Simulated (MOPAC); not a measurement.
**CBr2ClF (dibromochlorofluoromethane) at PM6-D3H4**

What is the adiabatic ionisation energy of CBr2ClF (dibromochlorofluoromethane) at PM6-D3H4? 

The results are computed with MOPAC 23.2.5.

2 further runs of the same task are left out: 2 set aside as unsound or not needed.

**Measured values to compare with.**

From Active Thermochemical Tables, for the gas at 298.15 K: heat of formation -44.8 kcal/mol.

The results are compared with them further down.

## Step 1: The system as given

CBr2ClF: 5 atoms, total charge 0, spin state singlet. SMILES: `FC(Cl)(Br)Br`. All atoms were displaced at random from a relaxed shape. The run starts from this shape.

Bond lengths: F1–C2 1.324 Å, C2–Cl3 1.733 Å, C2–Br4 1.940 Å, C2–Br5 1.933 Å. Angles: F1–C2–Cl3 109.3°, F1–C2–Br4 108.3°, F1–C2–Br5 109.0°, Cl3–C2–Br4 109.6°, Cl3–C2–Br5 110.8°, Br4–C2–Br5 109.7°.

## Step 2: A geometry optimisation at PM6-D3H4

Contents of input.mop:

```
CYCLES=300 BONDS GRADIENTS DISP EF GNORM=0.02 PM6-D3H4 AUX(PRECISION=6) THREADS=1
CBr2ClF charge 0
FC(Cl)(Br)Br
F      1.213007    -0.712170     0.280373
C      0.080350    -0.064610     0.053060
Cl    -0.947101    -0.202821     1.442175
Br    -0.786883    -0.873953    -1.482158
Br     0.478403     1.788777    -0.326315
```

Launch:

```sh
$ mopac input.mop
```

input.out:

```text
MOPAC v23.2.5
PM6-D3H4 CALCULATION RESULTS
[...]
 *  GNORM      - EXIT WHEN GRADIENT NORM DROPS BELOW 0.020
[...]
           Empirical Formula: C F Cl Br2  =     5 atoms
      MOLECULAR POINT GROUP   :   Cs
[...]
 CYCLE:     1 TIME:   0.016 TIME LEFT:  2.00D  GRAD.:    65.366 HEAT: -33.47444
[...]
 CYCLE:    14 TIME:   0.008 TIME LEFT:  2.00D  GRAD.:     0.018 HEAT: -35.52838
[...]
     SCF FIELD WAS ACHIEVED
[...]
                              SUM =        -35.52838 KCAL/MOL = FINAL HEAT OF FORMATION
          TOTAL ENERGY            =      -1303.53630 EV
          ELECTRONIC ENERGY       =      -3367.88789 EV
          CORE-CORE REPULSION     =       2064.35159 EV
          COSMO AREA              =        132.39 SQUARE ANGSTROMS
          COSMO VOLUME            =        126.32 CUBIC ANGSTROMS
          GRADIENT NORM           =          0.01789          =       0.00800 PER ATOM
          IONIZATION POTENTIAL    =         11.064023 EV
          HOMO LUMO ENERGIES (EV) =        -11.064 -2.250
          NO. OF FILLED LEVELS    =         16
          MOLECULAR WEIGHT        =        226.2704         POINT GROUP:  Cs
[...]
                             CARTESIAN COORDINATES
   1    F        1.244792498    -0.745431460     0.325917510
   2    C        0.091214831    -0.081368663     0.058254319
   3   Cl       -0.951031515    -0.207872018     1.479745076
   4   Br       -0.797104135    -0.866225451    -1.512798025
   5   Br        0.471530895     1.807130114    -0.344922489
           Empirical Formula: C F Cl Br2  =     5 atoms
      MOLECULAR POINT GROUP   :   Cs
[...]
              NET ATOMIC CHARGES AND DIPOLE CONTRIBUTIONS
  ATOM NO.   TYPE          CHARGE      No. of ELECS.   s-Pop       p-Pop       d-Pop
    1          F          -0.102304        7.1023     1.97280     5.12950
    2          C           0.246079        3.7539     1.18527     2.56865
    3         Cl          -0.048020        7.0480     1.99229     5.04797     0.00776
    4         Br          -0.047846        7.0478     1.99014     5.04974     0.00796
    5         Br          -0.047909        7.0479     1.99014     5.04981     0.00796
 DIPOLE           X         Y         Z       TOTAL
 POINT-CHG.    -0.210     0.101    -0.006     0.233
 HYBRID        -0.042     0.123    -0.235     0.269
 SUM           -0.252     0.224    -0.241     0.414
[...]
 * JOB ENDED NORMALLY *
[...]
```

Wall time 0.16 s (1 thread of AMD EPYC 7R43 (Zen 3), shared host).

Steps, from the record of the run:

| step | energy from the first frame kept (eV) | largest force (eV/Å) |
| --- | --- | --- |
| 0 | 0.0000 | 2.0139 |
| 1 | -0.0555 | 1.2971 |
| 2 | -0.0722 | 0.6643 |
| 3 | -0.0831 | 0.4402 |
| 4 | -0.0868 | 0.2939 |
| 5 | -0.0880 | 0.0877 |
| 6 | -0.0886 | 0.0586 |
| 7 | -0.0890 | 0.0271 |
| 8 | -0.0891 | 0.0045 |
| 9 | -0.0891 | 0.0027 |
| 10 | -0.0891 | 0.0026 |
| 11 | -0.0891 | 0.0018 |
| 12 | -0.0891 | 0.0005 |
| 13 | -0.0891 | 0.0005 |

After the run. Bond lengths: F1–C2 1.358 Å, C2–Cl3 1.767 Å, C2–Br4 1.968 Å, C2–Br5 1.968 Å. Angles: F1–C2–Cl3 107.9°, F1–C2–Br4 110.2°, F1–C2–Br5 110.2°, Cl3–C2–Br4 110.3°, Cl3–C2–Br5 110.3°, Br4–C2–Br5 107.8°.

## Step 3: The doublet cation: a geometry optimisation at PM6-D3H4

Contents of calc.mop:

```
PM6-D3H4 DISP UHF CHARGE=1 CYCLES=300 DOUBLET GNORM=0.05 AUX(PRECISION=6) T=10M THREADS=1
CBr2ClF

F      1.244792 1    -0.745431 1     0.325918 1
C      0.091215 1    -0.081369 1     0.058254 1
Cl    -0.951032 1    -0.207872 1     1.479745 1
Br    -0.797104 1    -0.866225 1    -1.512798 1
Br     0.471531 1     1.807130 1    -0.344922 1
```

Launch:

```sh
$ mopac calc.mop
```

calc.out:

```text
MOPAC v23.2.5
PM6-D3H4 CALCULATION RESULTS
[...]
 *  GNORM      - EXIT WHEN GRADIENT NORM DROPS BELOW 0.050
[...]
           Empirical Formula: C F Cl Br2  =     5 atoms
      MOLECULAR POINT GROUP   :   Cs
[...]
 CYCLE:     1 TIME:   0.023 TIME LEFT: 10.00M  GRAD.:    63.265 HEAT:  212.8963
[...]
 CYCLE:    16 TIME:   0.008 TIME LEFT: 10.00M  GRAD.:     0.039 HEAT:  198.1537
[...]
     SCF FIELD WAS ACHIEVED
[...]
                              SUM =        198.15374 KCAL/MOL = FINAL HEAT OF FORMATION
          TOTAL ENERGY            =      -1293.40277 EV
          ELECTRONIC ENERGY       =      -3369.41288 EV
          CORE-CORE REPULSION     =       2076.01010 EV
          COSMO AREA              =        130.61 SQUARE ANGSTROMS
          COSMO VOLUME            =        124.19 CUBIC ANGSTROMS
          GRADIENT NORM           =          0.03854          =       0.01724 PER ATOM
          IONIZATION POTENTIAL    =         16.221096 EV
          ALPHA SOMO LUMO (EV)    =        -16.221 -8.004
          BETA  SOMO LUMO (EV)    =        -16.238 -9.053
          NO. OF ALPHA ELECTRONS  =         16
          NO. OF BETA  ELECTRONS  =         15
          MOLECULAR WEIGHT        =        226.2704         POINT GROUP:  Cs
[...]
                             CARTESIAN COORDINATES
   1    F        1.265099638    -0.810693390     0.460432479
   2    C        0.102088386    -0.174947903     0.262523177
   3   Cl       -0.932779103    -0.268017245     1.598656224
   4   Br       -0.709643564    -0.604147870    -1.532655569
   5   Br        0.357794282     1.653219927    -0.549059459
           Empirical Formula: C F Cl Br2  =     5 atoms
      MOLECULAR POINT GROUP   :   Cs
[...]
              NET ATOMIC CHARGES AND DIPOLE CONTRIBUTIONS
  ATOM NO.   TYPE          CHARGE      No. of ELECS.   s-Pop       p-Pop       d-Pop
    1          F          -0.000509        7.0005     1.97357     5.02694
    2          C           0.195602        3.8044     1.20001     2.60439
    3         Cl           0.206830        6.7932     1.99256     4.79175     0.00886
    4         Br           0.299066        6.7009     1.98973     4.70107     0.01014
    5         Br           0.299012        6.7010     1.98974     4.70112     0.01014
 DIPOLE           X         Y         Z       TOTAL
 POINT-CHG.    -0.577    -0.128     0.919     1.092
 HYBRID        -0.060     0.237    -0.479     0.538
 SUM           -0.637     0.109     0.440     0.781
[...]
                    (S**2)  =    0.759335
[...]
 * JOB ENDED NORMALLY *
[...]
```

Run time: 0.24 s. Hardware: 1 thread of AMD EPYC 7R43 (Zen 3), shared host.

The path in brief:

| step | energy from the first frame kept (eV) | largest force (eV/Å) |
| --- | --- | --- |
| 0 | 0.0000 | 1.9804 |
| 1 | -0.0412 | 3.3288 |
| 2 | -0.4006 | 1.3265 |
| 3 | -0.5697 | 1.6531 |
| 4 | -0.6224 | 0.6378 |
| 5 | -0.6349 | 0.1733 |
| 6 | -0.6369 | 0.0945 |
| 7 | -0.6379 | 0.0819 |
| 8 | -0.6388 | 0.0666 |
| 9 | -0.6392 | 0.0262 |
| 10 | -0.6393 | 0.0172 |
| 11 | -0.6393 | 0.0098 |
| 12 | -0.6393 | 0.0071 |
| 13 | -0.6393 | 0.0037 |
| 14 | -0.6393 | 0.0015 |
| 15 | -0.6393 | 0.0011 |

After the run. Bond lengths: F1–C2 1.340 Å, C2–Cl3 1.693 Å, C2–Br4 2.016 Å, C2–Br5 2.016 Å. Angles: F1–C2–Cl3 112.8°, F1–C2–Br4 112.3°, F1–C2–Br5 112.3°, Cl3–C2–Br4 116.4°, Cl3–C2–Br5 116.4°, Br4–C2–Br5 83.4°.

## Step 4: Outcome

Level: PM6-D3H4.

| quantity | value |
| --- | --- |
| run 1, PM6-D3H4: total energy at the end | -47.90408 Eh |
| run 1, PM6-D3H4: dipole moment | 0.41 D |
| run 1, PM6-D3H4: HOMO energy | -11.06 eV |
| run 1, PM6-D3H4: LUMO energy | -2.25 eV |
| run 1, PM6-D3H4: HOMO–LUMO gap | 8.81 eV |
| run 1, PM6-D3H4: dispersion energy | -0.06 kJ/mol |
| run 1, PM6-D3H4: heat of formation | -35.5 kcal/mol |
| doublet cation: total energy at the end | -47.53168 Eh |
| doublet cation: HOMO energy (over α and β) | -16.22 eV |
| doublet cation: LUMO energy (over α and β) | -9.05 eV |
| doublet cation: dispersion energy | -0.07 kJ/mol |
| doublet cation: heat of formation | 198.2 kcal/mol |
| doublet cation: ⟨S²⟩ | 0.759 |
| adiabatic ionisation energy (to the doublet cation, no zero-point term) | 10.133 eV |

**Reading.** The adiabatic ionisation energy (to the doublet cation, no zero-point term) is 10.13 eV (234 kcal/mol). The optimisation (run 1, PM6-D3H4) took 13 steps and changed the energy by -0.089 eV. The measured heat of formation at 298 K is -44.8 kcal/mol (Active Thermochemical Tables); the method is off by +9.3 kcal/mol. The optimisation (doublet cation) took 15 steps and changed the energy by -0.639 eV.
